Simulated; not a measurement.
# P: which structure is lowest

2 trial structures of P are relaxed, then compared.

Program: an electronic-structure code. Level of theory: DFT PBEsol, scalar-relativistic, plane waves, PAW. These are calculated values, not measurements.

## Step 1: Starting point

The structure is monoclinic, space group P2/m (No. 10). The conventional cell has a = 2.425 Å, b = 2.439 Å, c = 4.852 Å, α = 90.00°, β = 90.24°, γ = 90.00°. P (site symmetry m) is surrounded by 6 P at 2.42 to 2.44 Å.

Cell or atoms stand a little off a more symmetric structure (Pm-3m at a tolerance of 0.3 Å), so results at this geometry aren't those of that ideal crystal.

Coordinates:

```cif
data_structure
_symmetry_space_group_name_H-M 'P2/m'
_symmetry_Int_Tables_number 10
_cell_length_a 2.4247
_cell_length_b 2.4385
_cell_length_c 4.8525
_cell_angle_alpha 90.000
_cell_angle_beta 90.240
_cell_angle_gamma 90.000
_cell_volume 28.69
loop_
_atom_site_label
_atom_site_type_symbol
_atom_site_symmetry_multiplicity
_atom_site_Wyckoff_symbol
_atom_site_fract_x
_atom_site_fract_y
_atom_site_fract_z
_atom_site_occupancy
P1 P 2 m 0.00000 0.00000 0.25057 1
```

This is candidate A: structure listed in a database for this formula (P2/m, No. 10).

## Step 2: Probe: one point at the start (candidate A)

input.yaml

```yaml
crystal:
  lattice:
    - [2.4246941115, 0.0, 0.0]
    - [0.0, 2.4385351442, 0.0]
    - [-0.0203144631, 0.0, 4.8524328982]
  atoms:
    - { symbol: P, position: [0.99999997, 0.0, 0.25057464] }
    - { symbol: P, position: [3.0e-08, 0.0, 0.74942536] }
basis:
  ecutwfc: 420
kpoints:
  mp_grid: { grid: [8, 8, 4] }
hamiltonian:
  xc: pbesol
scf:
  occupations: { method: gaussian, width: 0.1 }
  lower_state_search: "off"
output:
  forces: true
  stress: true
  eigenvalues: true
```

What it wrote, shortened:

```text
[...]
SCF converged after 6 iterations
Free energy (F): -1480.063574 eV
[...]
E sigma→0 (E₀):  -1480.058041 eV
Entropy (-TS):   -0.011066 eV (-5.533 meV/atom)
Fermi energy:    11.089034 eV
[...]
--- Forces (eV/Å), atoms counted from 1 ---
  atom   1  P     -0.00065673     0.00000000     0.06405509
  atom   2  P      0.00065673     0.00000000    -0.06405509
[...]
--- Stress (GPa, compression-positive) ---
       -1.918029       0.000000      -0.750779
        0.000000      -0.619862       0.000000
       -0.750779       0.000000      -1.865802
  P = ⅓ Tr σ = -1.4679 GPa (-14.679 kbar)
--- Band table (eV; the first three rows and the last of 90) ---
  k-point 0: bands = ["-5.4722", "-1.0215", "2.3451", "16.1249", "16.3314", "16.3726", "17.8581", "17.9225", "19.0413"]
[...]
```

It took 2.7 s on 1 thread of an x86-64 CPU, shared host; peak memory 0.35 GiB.

Read-out: pressure -1.5 GPa, largest force 0.06 eV/Å, gap on this mesh none (metal). The gap decides the next run's mesh: 22×22×12 points.

## Step 3: The relaxation (candidate A)

input.yaml: that of step 2 with these lines changed.

```diff
@@ -11,3 +11,3 @@
 kpoints:
-  mp_grid: { grid: [8, 8, 4] }
+  mp_grid: { grid: [22, 22, 12] }
 hamiltonian:
@@ -16,3 +16,2 @@
   occupations: { method: gaussian, width: 0.1 }
-  lower_state_search: "off"
 output:
@@ -21 +20,6 @@
   eigenvalues: true
+relax:
+  adjacent_minimum: "off"
+  f_tol: 0.01
+  max_steps: 80
+  cell: { stress_tol: 0.05 }
```

What it wrote:

```text
Warning: RAYON_NUM_THREADS=1 ignored (pool sized by the plan → 1); use --threads N
Engine: dft, x86_64-unknown-linux-gnu
Pseudopotentials: kind: paw
Pseudopotential: P, paw, valence charge 5, recommended cutoff 420 eV (normal), P.paw
Functional definition: PBEsol
  exchange = pbesol_x
  correlation = pbesol_c
Crystal: 2 atoms, lattice volume = 28.691 Å³
Basis set: ecut = 420 eV, 545 PW (Γ), exchange–correlation on 36×36×72 points (8 copies of the dense FFT grid, shifted against one another)
Bands: 9, of which v1, the nominal top of the filled ones, is band 5 counted from 1 (4 counted from 0)
Symmetry: 4 space group operations
Space group: P2/m (ITA 10), of the structure as read, at distance tolerance 3.1e-5 Å
k-points: 1608 of 5808
Non-local potential: P, projectors of the file, l = 0: 2, l = 1: 2, l = 2: 2
PAW form: soft (Blöchl's): semilocal exchange-correlation on the pseudo side does not see the compensation charge
PAW frozen core: P, regenerated for the run's functional, and the local potential with it (the file was generated under x = pbe(κ = 0.804, μ = 0.2195149727645171), c = pbe(β = 0.06672455060314922))
PAW one-centre angular grid: P, 110 points (default); XC on 64 Gauss nodes
Initial density: superposition of atomic densities (neutral atoms: chi_scale 0, normalization atom), corrected by the library's trained network
Initial wavefunctions: pseudopotential atomic-orbital guess
Functional: x = pbesol(κ = 0.804, μ = 0.12345679012345678), c = pbesol(β = 0.046)
SCF iter   1: F=—  HF=-1480.120226 eV  |F-HF|=—  |Δ(HF+E_count)|=         —  Δρ=1.28e-3  dr2=2.28e-4  ethr=1.77e-3  ⟨swp⟩=6.1  Hψ=116485  notcnv=0
preconditioner: auto → none  [metal: Δε(μ)=0.003 eV  Ē_g=11.550 eV  σ=0.100 eV  W_gap=0.02  n_scr=2 (ndim 8)  ℏωp=21.9 eV  f_vac=0.000  D(μ)=0.61/eV (n_scr^D=2)  sad-step TF]
SCF iter   2: F=—  HF=-1480.120040 eV  |F-HF|=—  |Δ(HF+E_count)|=   1.86e-4  Δρ=7.93e-4  dr2=9.41e-5  ethr=2.28e-6  ⟨swp⟩=2.2  Hψ=34855  notcnv=0
SCF iter   3: F=—  HF=-1480.120067 eV  |F-HF|=—  |Δ(HF+E_count)|=   2.72e-5  Δρ=7.45e-5  dr2=7.01e-7  ethr=9.41e-7  ⟨swp⟩=2.8  Hψ=22999  notcnv=0
SCF iter   4: F=—  HF=-1480.120067 eV  |F-HF|=—  |Δ(HF+E_count)|=   1.46e-7  Δρ=1.46e-5  dr2=1.14e-7  ethr=7.01e-9  ⟨swp⟩=2.2  Hψ=21954  notcnv=0
SCF iter   5: F=—  HF=-1480.120067 eV  |F-HF|=—  |Δ(HF+E_count)|=   2.39e-8  Δρ=1.10e-5  dr2=1.26e-7  ethr=1.14e-9  ⟨swp⟩=2.0  Hψ=18612  notcnv=0
SCF iter   6: F=-1480.120067 eV  HF=-1480.120067 eV  |F-HF|=1.44e-9  |Δ(HF+E_count)|=   3.30e-8  Δρ=2.57e-6  dr2=2.29e-9  ethr=1.00e-9  ⟨swp⟩=4.1  Hψ=71174  notcnv=0
SCF 1 converged in 6 iterations: F = -1480.120067 eV  dr2 = 2.29e-9
relax step   1: F+E_penalty+E_count = -1480.12006704 eV  Δ(F+E_penalty+E_count) = +0.000e0 eV  max|allowed force component| = 1.168e-2 eV/Å  Δτ_max = 0.0000 Å  P = -1.442 GPa  Ω = 28.691 Å³  (6 SCF iters, dr2 threshold 1.00e-7 eV, accepted)
Crystal: 2 atoms, lattice volume = 28.476 Å³
Initial density: handed on by an earlier stage of this run
Initial wavefunctions: those handed on with the density
iter 1 solved again at ethr=5.01e-7 eV; its pass at ethr=3.10e-3 eV (dr2=5.01e-5 eV) is discarded
SCF iter   1: F=—  HF=-1480.121913 eV  |F-HF|=—  |Δ(HF+E_count)|=         —  Δρ=4.93e-4  dr2=5.65e-5  ethr=5.01e-7  ⟨swp⟩=2.4  Hψ=125958  notcnv=0
preconditioner: auto → none  [metal: Δε(μ)=0.008 eV  Ē_g=11.605 eV  σ=0.100 eV  W_gap=0.04  n_scr=2 (ndim 8)  ℏωp=22.0 eV  f_vac=0.000  D(μ)=0.61/eV (n_scr^D=2)]
SCF iter   2: F=—  HF=-1480.121896 eV  |F-HF|=—  |Δ(HF+E_count)|=   1.73e-5  Δρ=2.29e-4  dr2=1.12e-5  ethr=5.01e-7  ⟨swp⟩=1.0  Hψ=14556  notcnv=0
SCF iter   3: F=—  HF=-1480.121895 eV  |F-HF|=—  |Δ(HF+E_count)|=   9.83e-7  Δρ=4.98e-5  dr2=2.65e-6  ethr=1.12e-7  ⟨swp⟩=2.3  Hψ=19394  notcnv=0
iter 4 did not close the SCF: its close was put off for the readings that it lacked (scf_convergence_deferred on its scf_iter line)
SCF iter   4: F=-1480.121894 eV  HF=-1480.121894 eV  |F-HF|=2.04e-8  |Δ(HF+E_count)|=   6.95e-7  Δρ=1.40e-5  dr2=5.48e-8  ethr=2.65e-8  ⟨swp⟩=2.0  Hψ=18633  notcnv=0
iter 5 did not close the SCF: its close was put off for the readings that it lacked (scf_convergence_deferred on its scf_iter line)
SCF iter   5: F=-1480.121894 eV  HF=-1480.121894 eV  |F-HF|=3.82e-10  |Δ(HF+E_count)|=   4.27e-9  Δρ=2.06e-6  dr2=1.01e-9  ethr=5.48e-10  ⟨swp⟩=2.2  Hψ=19683  notcnv=0
SCF iter   6: F=-1480.121894 eV  HF=-1480.121894 eV  |F-HF|=7.28e-12  |Δ(HF+E_count)|=  1.05e-10  Δρ=2.62e-7  dr2=7.66e-12  ethr=1.01e-11  ⟨swp⟩=2.1  Hψ=64025  notcnv=0
SCF 2 converged in 6 iterations: F = -1480.121894 eV  dr2 = 7.66e-12
relax step   2: F+E_penalty+E_count = -1480.12189406 eV  Δ(F+E_penalty+E_count) = -1.827e-3 eV  max|allowed force component| = 1.124e-2 eV/Å  Δτ_max = 0.0004 Å  P = -0.495 GPa  Ω = 28.476 Å³  energy of the carried Pulay correction = +4.975e-5 eV  (6 SCF iters, dr2 threshold 2.00e-7 eV, accepted)
Crystal: 2 atoms, lattice volume = 28.359 Å³
iter 1 solved again at ethr=1.74e-7 eV; its pass at ethr=3.10e-3 eV (dr2=1.74e-5 eV) is discarded
SCF iter   1: F=—  HF=-1480.122221 eV  |F-HF|=—  |Δ(HF+E_count)|=         —  Δρ=2.97e-4  dr2=2.16e-5  ethr=1.74e-7  ⟨swp⟩=2.4  Hψ=125208  notcnv=0
preconditioner: auto → none  [metal: Δε(μ)=0.000 eV  Ē_g=11.636 eV  σ=0.100 eV  W_gap=0.00  n_scr=2 (ndim 8)  ℏωp=22.1 eV  f_vac=0.000  D(μ)=0.61/eV (n_scr^D=2)]
SCF iter   2: F=—  HF=-1480.122210 eV  |F-HF|=—  |Δ(HF+E_count)|=   1.12e-5  Δρ=1.36e-4  dr2=4.39e-6  ethr=1.74e-7  ⟨swp⟩=2.1  Hψ=19366  notcnv=0
SCF iter   3: F=—  HF=-1480.122210 eV  |F-HF|=—  |Δ(HF+E_count)|=   7.97e-8  Δρ=5.72e-5  dr2=3.32e-6  ethr=4.39e-8  ⟨swp⟩=2.1  Hψ=19067  notcnv=0
iter 4 did not close the SCF: its close was put off for the readings that it lacked (scf_convergence_deferred on its scf_iter line)
SCF iter   4: F=-1480.122210 eV  HF=-1480.122210 eV  |F-HF|=4.03e-9  |Δ(HF+E_count)|=   8.69e-7  Δρ=1.07e-5  dr2=2.31e-8  ethr=3.32e-8  ⟨swp⟩=2.0  Hψ=18572  notcnv=0
iter 5 did not close the SCF: its close was put off for the readings that it lacked (scf_convergence_deferred on its scf_iter line)
SCF iter   5: F=-1480.122210 eV  HF=-1480.122210 eV  |F-HF|=6.14e-12  |Δ(HF+E_count)|=   1.86e-9  Δρ=7.83e-7  dr2=9.85e-11  ethr=2.31e-10  ⟨swp⟩=2.3  Hψ=21906  notcnv=0
SCF iter   6: F=-1480.122210 eV  HF=-1480.122210 eV  |F-HF|=1.82e-12  |Δ(HF+E_count)|=  1.91e-11  Δρ=1.08e-7  dr2=1.42e-12  ethr=1.00e-12  ⟨swp⟩=1.9  Hψ=62950  notcnv=0
SCF 3 converged in 6 iterations: F = -1480.122210 eV  dr2 = 1.42e-12
relax step   3: F+E_penalty+E_count = -1480.12220953 eV  Δ(F+E_penalty+E_count) = -3.155e-4 eV  max|allowed force component| = 8.122e-3 eV/Å  Δτ_max = 0.0008 Å  P = +0.041 GPa  Ω = 28.359 Å³  energy of the carried Pulay correction = +7.725e-5 eV  (6 SCF iters, dr2 threshold 2.00e-7 eV, accepted)
Crystal: 2 atoms, lattice volume = 28.368 Å³
iter 1 solved again at ethr=9.86e-8 eV; its pass at ethr=3.10e-3 eV (dr2=9.86e-6 eV) is discarded
SCF iter   1: F=—  HF=-1480.122233 eV  |F-HF|=—  |Δ(HF+E_count)|=         —  Δρ=1.83e-4  dr2=1.15e-5  ethr=9.86e-8  ⟨swp⟩=3.0  Hψ=125696  notcnv=0
preconditioner: auto → none  [metal: Δε(μ)=0.012 eV  Ē_g=11.634 eV  σ=0.100 eV  W_gap=0.07  n_scr=2 (ndim 8)  ℏωp=22.0 eV  f_vac=0.000  D(μ)=0.61/eV (n_scr^D=2)]
SCF iter   2: F=—  HF=-1480.122224 eV  |F-HF|=—  |Δ(HF+E_count)|=   8.58e-6  Δρ=9.41e-5  dr2=3.82e-6  ethr=9.86e-8  ⟨swp⟩=2.0  Hψ=18703  notcnv=0
SCF iter   3: F=—  HF=-1480.122223 eV  |F-HF|=—  |Δ(HF+E_count)|=   8.60e-7  Δρ=5.15e-5  dr2=4.54e-7  ethr=3.82e-8  ⟨swp⟩=2.0  Hψ=18626  notcnv=0
iter 4 did not close the SCF: its close was put off for the readings that it lacked (scf_convergence_deferred on its scf_iter line)
SCF iter   4: F=-1480.122223 eV  HF=-1480.122223 eV  |F-HF|=4.87e-9  |Δ(HF+E_count)|=   7.76e-8  Δρ=1.13e-5  dr2=2.00e-8  ethr=4.54e-9  ⟨swp⟩=1.2  Hψ=15169  notcnv=0
iter 5 did not close the SCF: its close was put off for the readings that it lacked (scf_convergence_deferred on its scf_iter line)
SCF iter   5: F=-1480.122223 eV  HF=-1480.122223 eV  |F-HF|=1.71e-11  |Δ(HF+E_count)|=   1.82e-9  Δρ=1.18e-6  dr2=1.97e-10  ethr=2.00e-10  ⟨swp⟩=1.9  Hψ=18805  notcnv=0
SCF iter   6: F=-1480.122223 eV  HF=-1480.122223 eV  |F-HF|=4.55e-13  |Δ(HF+E_count)|=  2.57e-11  Δρ=8.29e-8  dr2=7.82e-13  ethr=1.97e-12  ⟨swp⟩=2.3  Hψ=60390  notcnv=0
SCF 4 converged in 6 iterations: F = -1480.122223 eV  dr2 = 7.82e-13
relax step   4: F+E_penalty+E_count = -1480.12222338 eV  Δ(F+E_penalty+E_count) = -1.385e-5 eV  max|allowed force component| = 4.176e-4 eV/Å  Δτ_max = 0.0015 Å  P = -0.006 GPa  Ω = 28.368 Å³  energy of the carried Pulay correction = +7.505e-5 eV  (6 SCF iters, dr2 threshold 2.40e-8 eV, accepted)
Initial wavefunctions: pseudopotential atomic-orbital guess (no wavefunctions were taken with the density)
iter 1 solved again at ethr=7.36e-9 eV; its pass at ethr=3.10e-3 eV (dr2=7.36e-7 eV) is discarded
SCF iter   1: F=—  HF=-1480.122161 eV  |F-HF|=—  |Δ(HF+E_count)|=         —  Δρ=1.04e-5  dr2=2.79e-9  ethr=7.36e-9  ⟨swp⟩=3.8  Hψ=165751  notcnv=0
SCF iter   2: F=—  HF=-1480.122155 eV  |F-HF|=—  |Δ(HF+E_count)|=   6.62e-6  Δρ=5.19e-6  dr2=6.79e-10  ethr=2.79e-11  ⟨swp⟩=2.4  Hψ=22362  notcnv=0
iter 3 did not close the SCF: its close was put off for the readings that it lacked (scf_convergence_deferred on its scf_iter line)
SCF iter   3: F=-1480.122155 eV  HF=-1480.122155 eV  |F-HF|=2.50e-12  |Δ(HF+E_count)|=   3.66e-9  Δρ=2.19e-7  dr2=6.84e-12  ethr=6.79e-12  ⟨swp⟩=2.2  Hψ=22761  notcnv=0
iter 4 did not close the SCF: its close was put off for the readings that it lacked (scf_convergence_deferred on its scf_iter line)
SCF iter   4: F=-1480.122155 eV  HF=-1480.122155 eV  |F-HF|=4.55e-13  |Δ(HF+E_count)|=    0.00e0  Δρ=5.80e-8  dr2=6.59e-13  ethr=1.00e-12  ⟨swp⟩=1.0  Hψ=14480  notcnv=0
iter 5 did not close the SCF: its close was put off for the readings that it lacked (scf_convergence_deferred on its scf_iter line)
SCF iter   5: F=-1480.122155 eV  HF=-1480.122155 eV  |F-HF|=4.55e-13  |Δ(HF+E_count)|=  4.55e-13  Δρ=2.61e-8  dr2=2.27e-13  ethr=1.00e-12  ⟨swp⟩=1.0  Hψ=14478  notcnv=0
iter 6 did not close the SCF: its close was put off for the readings that it lacked (scf_convergence_deferred on its scf_iter line)
SCF iter   6: F=-1480.122155 eV  HF=-1480.122155 eV  |F-HF|=2.27e-13  |Δ(HF+E_count)|=  6.82e-13  Δρ=5.19e-9  dr2=2.83e-15  ethr=1.00e-12  ⟨swp⟩=1.0  Hψ=14483  notcnv=0
SCF iter   7: F=-1480.122155 eV  HF=-1480.122155 eV  |F-HF|=1.14e-12  |Δ(HF+E_count)|=  6.82e-13  Δρ=5.72e-10  dr2=2.03e-16  ethr=1.00e-12  ⟨swp⟩=3.3  Hψ=63399  notcnv=0
SCF 5 converged in 7 iterations: F = -1480.122155 eV  dr2 = 2.03e-16
relax step   5: F+E_penalty+E_count = -1480.12215487 eV  Δ(F+E_penalty+E_count) = +6.852e-5 eV  max|allowed force component| = 4.176e-4 eV/Å  Δτ_max = 0.0000 Å  P = -0.011 GPa  Ω = 28.368 Å³  stress off target by 1.76e-2 GPa  SCF on the basis re-selected at this cell (its energy is not comparable with the rows above)  (7 SCF iters)
basis re-selected at this cell: Δ(F+E_penalty+E_count) = +6.852e-5 eV, ΔP = -0.005 GPa vs the last step (what re-selecting the basis moved, of the pressure what is left beyond the Pulay correction that the steps carried, after the strain that the cell walked since its last selection, with what the two solves' SCF thresholds leave and, on support functions, any second-order correction that the steps lacked; it is no measure of the basis error at this ecutwfc). This SCF's stress stands 1.76e-2 GPa from its target on what of the cell is left free (relax.cell.stress_tol is 5.00e-2 GPa) and its largest allowed force component is 4.18e-4 eV/Å (relax.f_tol is 1.00e-2 eV/Å): within both
SCF converged after 7 iterations
Free energy (F): -1480.122155 eV
Harris-Foulkes:  -1480.122155 eV  (|F-HF|=1.14e-12)
Internal energy: -1480.119104 eV  (E = F + TS)
E sigma→0 (E₀):  -1480.120629 eV
Entropy (-TS):   -0.003051 eV (-1.526 meV/atom)
Fermi energy:    11.350672 eV
--- Per-component energies (eV) ---
  E_band       = 45.248185
  E_kinetic    = 144.188701
  E_local      = -48.044341  (includes V_loc(G=0)·N_el)
  E_nonlocal   = 66.942135
  E_hartree    = 10.735494
  E_xc         = -124.084565
  E_vxc        = -124.211916  (∫ρ·V_xc dr)
  E_paw        = -1107.995748  (= ΣΔE_a)
  E_vpaw       = -15.097389  (= ΣTr[D̂ρ^β])
  E_aug_tail   = 0.000007  (compensation charges beyond the density's cutoff)
  E_ewald      = -421.952980
  E_core_change = 0.092192  (= ΣΔE_core)
  E_smearing   = -0.003051  (= −TS)
  E_closure    = -0.000000  (closes the sum)
  Σ components = -1480.122155   (vs F -1480.122155, Δ=0.00e0)
--- Forces (eV/Å), atoms counted from 1 ---
  atom   1  P      0.00022850     0.00000000    -0.00041761
  atom   2  P     -0.00022850     0.00000000     0.00041761
  max |Σ_I F_I| component: 5.42e-20 eV/Å
--- Stress (GPa, compression-positive) ---
       -0.016354       0.000000      -0.001882
        0.000000      -0.017637      -0.000000
       -0.001882      -0.000000       0.001320
  P = ⅓ Tr σ = -0.0109 GPa (-0.109 kbar)
--- Band table (eV; the first three rows and the last of 1608) ---
  k-point 0: bands = ["-5.4059", "-0.9160", "2.4299", "16.5142", "16.5144", "16.5402", "18.0552", "18.0616", "19.4618"]
  k-point 1: bands = ["-5.3653", "-1.1461", "2.7363", "15.5624", "16.5463", "16.5465", "18.0872", "18.9855", "19.3684"]
  k-point 2: bands = ["-5.2438", "-1.6732", "3.4921", "14.0758", "16.6422", "16.6424", "18.1826", "19.1165", "19.1166"]
  k-point 1607: bands = ["5.3738", "5.3757", "7.1668", "7.1669", "7.1679", "7.1679", "13.4384", "13.4393", "16.1300"]
--- Relaxed structure (4 steps of the walk, 4 accepted, 1 SCFs on fresh bases) ---
  F+E_penalty+E_count = -1480.12215487 eV   max|allowed force component| = 4.176e-4 eV/Å   (the final SCF, on the basis selected at the relaxed cell)
  cell:  # Å, volume = 28.3679 Å³
    - [2.4211388747358784, 0.0, 0.00510800151494566]
    - [0.0, 2.4211542003895974, 0.0]
    - [-0.010062259655724723, 0.0, 4.839312122465109]
  atoms:
    - { symbol: P, position: [0.999974551180884, 0.0, 0.25001740920963716] }
    - { symbol: P, position: [2.5448819115998084e-5, 0.0, 0.7499825907903632] }
```

Wall time 4.1 min (1 thread of an x86-64 CPU, shared host); peak memory 0.83 GiB.

Step by step:

```
step  E - E(step 1) (eV/cell)  largest force component (eV/Å)  pressure (GPa)  volume (Å³)
   1                   0.0000                          0.0117           -1.44        28.69
   2                  -0.0018                          0.0112           -0.50        28.48
   3                  -0.0021                          0.0081            0.04        28.36
   4                  -0.0022                          0.0004           -0.01        28.37
   5                  -0.0021                          0.0004           -0.01        28.37
```

Step 1 is the start. Step 5 repeats the geometry before it on a plane-wave basis chosen anew for that cell, so its energy need not be comparable with the rows above.

|  | before | after | change |
| --- | --- | --- | --- |
| a (Å) | 2.425 | 2.421 | -0.1 % |
| b (Å) | 2.439 | 2.421 | -0.7 % |
| c (Å) | 4.852 | 4.839 | -0.3 % |
| β (°) | 90.24 | 90.00 | -0.3 % |
| volume (Å³/atom) | 14.35 | 14.18 | -1.1 % |
| shortest distance (Å) | 2.421 | 2.419 | 0.0 % |
| space group (0.01 Å) | P2/m | Pm-3m | changed |

## Step 4: Candidate B: indium (bct) type (I4/mmm, No. 139)

The structure is tetragonal, space group I4/mmm (No. 139). Conventional cell: a = 3.351 Å, b = 3.351 Å, c = 5.098 Å, α = 90.00°, β = 90.00°, γ = 90.00°. P (site symmetry 4/mmm) has 12 P at 3.35 to 3.48 Å as nearest neighbours.

```cif
data_structure
_symmetry_space_group_name_H-M 'I4/mmm'
_symmetry_Int_Tables_number 139
_cell_length_a 3.3512
_cell_length_b 3.3512
_cell_length_c 5.0984
_cell_angle_alpha 90.000
_cell_angle_beta 90.000
_cell_angle_gamma 90.000
_cell_volume 57.26
loop_
_atom_site_label
_atom_site_type_symbol
_atom_site_symmetry_multiplicity
_atom_site_Wyckoff_symbol
_atom_site_fract_x
_atom_site_fract_y
_atom_site_fract_z
_atom_site_occupancy
P1 P 2 a 0.00000 0.00000 0.00000 1
```

## Step 5: Probe: one point at the start (candidate B)

input.yaml

```yaml
crystal:
  lattice:
    - [-1.6756086745, 1.6756086745, 2.5491941581]
    - [1.6756086745, -1.6756086745, 2.5491941581]
    - [1.6756086745, 1.6756086745, -2.5491941581]
  atoms:
    - { symbol: P, position: [0.0, 0.0, 0.0] }
basis:
  ecutwfc: 420
kpoints:
  mp_grid: { grid: [8, 8, 8] }
hamiltonian:
  xc: pbesol
scf:
  occupations: { method: gaussian, width: 0.1 }
  lower_state_search: "off"
output:
  forces: true
  stress: true
  eigenvalues: true
```

What it wrote, shortened:

```text
[...]
SCF converged after 6 iterations
Free energy (F): -737.842540 eV
[...]
E sigma→0 (E₀):  -737.838965 eV
Entropy (-TS):   -0.007150 eV (-7.150 meV/atom)
Fermi energy:    2.857527 eV
[...]
--- Forces (eV/Å), atoms counted from 1 ---
  atom   1  P     -0.00000000     0.00000000     0.00000000
[...]
--- Stress (GPa, compression-positive) ---
      -18.314851      -0.000000       0.000000
       -0.000000     -18.314851       0.000000
        0.000000       0.000000     -16.421556
  P = ⅓ Tr σ = -17.6838 GPa (-176.838 kbar)
--- Band table (eV; the first three rows and the last of 59) ---
  k-point 0: bands = ["-8.2430", "5.3854", "5.5166", "5.5166", "11.7664", "12.6525", "13.2798"]
[...]
```

It took 1.7 s on 1 thread of an x86-64 CPU, shared host; peak memory 0.31 GiB.

Read-out: pressure -17.7 GPa, largest force 0.00 eV/Å, gap on this mesh none (metal). With stress or forces this large, a rough relaxation on a coarse mesh goes ahead of the careful one.

[end of part 1 of 2]
